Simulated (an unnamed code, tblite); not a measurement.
# [Ni(SH)4]2- (NiH₄S₄ (-2)): which spin state is lowest, part 2 of 2

Is the singlet the ground state of [Ni(SH)4]2- (NiH₄S₄ (-2))? Other spin states are computed and compared level by level.

unnamed code, Gaussian basis; as each input shows.

## 15. Broken-symmetry singlet at the fixed geometry, first pass, PBE0-D4/def2-SVP

File in.yaml:

```yaml
crystal:
  periodic: [false, false, false]
  atoms:
    - {symbol: Ni, position_ang: [-0.001023, -0.000033, -0.001150]}
    - {symbol: S, position_ang: [-1.697244, 0.163789, 1.536506]}
    - {symbol: H, position_ang: [-1.799603, 1.508240, 1.690483]}
    - {symbol: S, position_ang: [1.732327, -0.165095, -1.496822]}
    - {symbol: H, position_ang: [1.853951, -1.510236, -1.629312]}
    - {symbol: S, position_ang: [0.140483, 2.289270, -0.088228]}
    - {symbol: H, position_ang: [1.148424, 2.468859, -0.979047]}
    - {symbol: S, position_ang: [-0.180480, -2.287878, 0.043116]}
    - {symbol: H, position_ang: [-1.196845, -2.466916, 0.924445]}
basis:
  gaussian: {orbitals: def2-SVP}
total_charge: -2
magnetization: {spin_polarized: true, initial_magnetization: 0}
hamiltonian: {xc: pbe0, dispersion: d4}
output: {orbitals: {seedname: orbitals}}
```

On the command line:

```
$ dft run in.yaml --threads 4 --pin off --events-out ev --progress --plain --max-ram 8704MiB
```

Output (excerpt; [...] marks lines left out):

```text
Functional definition: PBE0
  name "PBE0"
  cite "Adamo & Barone, J. Chem. Phys. 110, 6158 (1999) doi:10.1063/1.478522"
  cite "Perdew, Burke & Ernzerhof, Phys. Rev. Lett. 77, 3865 (1996) doi:10.1103/PhysRevLett.77.3865"
  parent pbe
[...]
1204 factors; integrals over basis functions are off by at most 1.1e-3 eV
[...]
mean field -84411.61374620 eV, -3102.0695889259 hartree, gradient 7.4e-6 eV, S^2 0.448111; 8 other end points of the search recorded, 0 dependent functions left out
reference -84411.61378443 eV, -3102.0695903310 hartree; 49, 49 occupied and 74, 74 virtual orbitals, 1204 factors
Total energy: -84411.97740014 eV, -3102.0829529618 hartree
```

It took 19 s on 4 threads of Intel Xeon 6975P-C, shared host; peak memory 0.66 GiB.

From the report: HOMO 3.16 eV, LUMO 7.93 eV (over both spins); ⟨S²⟩ 0.448 (pure: 0.00); the next solution that the search met lies 0.110 eV higher. Doubts: broken-symmetry state, highest occupied level lies above zero.

## 16. Broken-symmetry singlet at the fixed geometry, PBE0-D4/def2-TZVPD

Changes to in.yaml since step 15:

```diff
@@ -13,3 +13,3 @@
 basis:
-  gaussian: {orbitals: def2-SVP}
+  gaussian: {orbitals: def2-TZVPD, initial_orbitals: start.molden}
 total_charge: -2
@@ -17,2 +17,3 @@
 hamiltonian: {xc: pbe0, dispersion: d4}
+scf: {omitted_lower_state_checks: [starts]}
 output: {orbitals: {seedname: orbitals}}
```

Launched as before.

Output:

```text
Functional definition: PBE0
  name "PBE0"
  cite "Adamo & Barone, J. Chem. Phys. 110, 6158 (1999) doi:10.1063/1.478522"
  cite "Perdew, Burke & Ernzerhof, Phys. Rev. Lett. 77, 3865 (1996) doi:10.1103/PhysRevLett.77.3865"
  parent pbe
  parameter a = 0.25
  parameter kappa = 0.804
  parameter beta = 0.06672455060314922
  exchange = (1 - a)*pbe_x(kappa = kappa, mu = beta*pi^2/3) + a*exact_x
  correlation = pbe_c(beta = beta)
these checks for a lower state are left out or cut short: starts
2033 factors; their error is unknown
mean field evaluation 1: about -84428.1257 eV, gradient 1.3e2 eV
mean field evaluation 2: about -84432.6638 eV, gradient 7.5e0 eV
mean field evaluation 4: about -84433.7760 eV, gradient 4.3e-2 eV
mean field evaluation 8: about -84433.9767 eV, gradient 1.7e-5 eV
mean field -84433.97671551 eV, -3102.8914128900 hartree, gradient 4.9e-6 eV, S^2 0.367474; 0 other end points of the search recorded, 0 dependent functions left out
reference -84433.97675806 eV, -3102.8914144536 hartree; 49, 49 occupied and 219, 219 virtual orbitals, 2033 factors
Total energy: -84434.34037376 eV, -3102.9047770844 hartree
Checks for a lower state left out: starts
```

Run time: 25 s. Hardware: 4 threads of Intel Xeon 6975P-C, shared host; peak memory 2.3 GiB.

HOMO 1.86 eV, LUMO 5.69 eV (over both spins); ⟨S²⟩ 0.367 (pure: 0.00). Doubts: broken-symmetry state, highest occupied level lies above zero.

## 17. Broken-symmetry singlet at the fixed geometry, PBE-D4/def2-TZVPD

Changes to in.yaml since step 16:

```diff
@@ -16,3 +16,3 @@
 magnetization: {spin_polarized: true, initial_magnetization: 0}
-hamiltonian: {xc: pbe0, dispersion: d4}
+hamiltonian: {xc: pbe, dispersion: d4}
 scf: {omitted_lower_state_checks: [starts]}
```

The command is unchanged.

Output:

```text
Functional definition: PBE
  name "PBE"
  cite "Perdew, Burke & Ernzerhof, Phys. Rev. Lett. 77, 3865 (1996) doi:10.1103/PhysRevLett.77.3865"
  parent pbe
  parameter kappa = 0.804
  parameter beta = 0.06672455060314922
  exchange = pbe_x(kappa = kappa, mu = beta*pi^2/3)
  correlation = pbe_c(beta = beta)
these checks for a lower state are left out or cut short: starts
1838 factors; their error is unknown
mean field evaluation 1: about -84430.8951 eV, gradient 1.2e1 eV
mean field evaluation 2: about -84431.3015 eV, gradient 6.9e-1 eV
mean field evaluation 4: about -84431.3565 eV, gradient 2.1e-1 eV
mean field evaluation 8: about -84431.3281 eV, gradient 4.2e-2 eV
mean field evaluation 16: about -84431.3282 eV, gradient 1.4e-5 eV
mean field -84431.32818620 eV, -3102.7940812333 hartree, gradient 9.5e-6 eV, S^2 0.000000; 0 other end points of the search recorded, 0 dependent functions left out
reference -84431.32823834 eV, -3102.7940831493 hartree; 49, 49 occupied and 219, 219 virtual orbitals, 1838 factors
Total energy: -84431.74950825 eV, -3102.8095645327 hartree
Checks for a lower state left out: starts
```

Wall time 9.5 s (4 threads of Intel Xeon 6975P-C, shared host); peak memory 1.2 GiB.

Report: HOMO 3.91 eV, LUMO 4.79 eV (over both spins); ⟨S²⟩ 0.000 (pure: 0.00). Doubts: highest occupied level lies above zero.

## 18. Broken-symmetry singlet at the fixed geometry, r2SCAN-D4/def2-TZVPD

Changes to in.yaml since step 17:

```diff
@@ -16,3 +16,3 @@
 magnetization: {spin_polarized: true, initial_magnetization: 0}
-hamiltonian: {xc: pbe, dispersion: d4}
+hamiltonian: {xc: r2scan, dispersion: d4}
 scf: {omitted_lower_state_checks: [starts]}
```

The command is unchanged.

Output:

```text
Functional definition: r2SCAN
  name "r2SCAN"
  cite "Furness, Kaplan, Ning, Perdew & Sun, J. Phys. Chem. Lett. 11, 8208 (2020) doi:10.1021/acs.jpclett.0c02405"
  cite "Furness, Kaplan, Ning, Perdew & Sun, J. Phys. Chem. Lett. 11, 9248 (2020) doi:10.1021/acs.jpclett.0c03077"
  parent r2scan
  parameter k0 = 0.174
  parameter k1 = 0.065
  parameter a1 = 4.9479
  exchange = r2scan_x(k0 = k0, k1 = k1, a1 = a1)
  correlation = r2scan_c
these checks for a lower state are left out or cut short: starts
1838 factors; their error is unknown
mean field evaluation 1: about -84452.8428 eV, gradient 8.4e0 eV
mean field evaluation 2: about -84452.9800 eV, gradient 3.1e-1 eV
mean field evaluation 4: about -84452.9449 eV, gradient 1.4e-1 eV
mean field evaluation 8: about -84452.9454 eV, gradient 3.0e-4 eV
mean field -84452.94536880 eV, -3103.5884980411 hartree, gradient 7.9e-6 eV, S^2 0.184714; 0 other end points of the search recorded, 0 dependent functions left out
reference -84452.94543173 eV, -3103.5885003536 hartree; 49, 49 occupied and 219, 219 virtual orbitals, 1838 factors
Total energy: -84453.04509479 eV, -3103.5921629036 hartree
Checks for a lower state left out: starts
```

Wall time 20 s (4 threads of Intel Xeon 6975P-C, shared host); peak memory 1.3 GiB.

HOMO 3.63 eV, LUMO 5.03 eV (over both spins); ⟨S²⟩ 0.185 (pure: 0.00). Doubts: broken-symmetry state, highest occupied level lies above zero.

## 19. Broken-symmetry singlet less singlet

The singlet's energies are those of its earlier runs, whose logs aren't repeated here.

```tsv
level	broken-symmetry singlet less singlet (kJ/mol)	time
PBE-D4/def2-TZVPD	0.0	11 s
r2SCAN-D4/def2-TZVPD	-1.4	24 s
PBE0-D4/def2-TZVPD	-6.4	29 s
```

Times add the two runs; a level without a time comes out of a correlated run.

## 20. What came out

What follows sums up all 2 parts.

```
                                        quantity                                       value
 triplet less singlet, functionals in def2-TZVPD   -27.2 (HSE06-D4) to +39.3 kJ/mol (PBE-D4)
mean metal-ligand distance, triplet less singlet                                    +0.100 Å
                         broken-symmetry singlet  ⟨S²⟩ up to 0.37, lowering up to 6.4 kJ/mol
```

**Reading.** The functionals disagree: 4 of 5 put the triplet below the singlet, over a spread of 66.5 kJ/mol. The singlet here is a closed shell; an open-shell singlet can lie lower (see the broken-symmetry run). Letting the spins differ lowers the singlet by up to 6.4 kJ/mol (⟨S²⟩ 0.37): the closed shell isn't stable on every level. These are electronic energies, without zero-point motion, entropy or surroundings.

A small anion of this charge may not be bound in the gas phase; the finite basis can hold electrons that would leave.
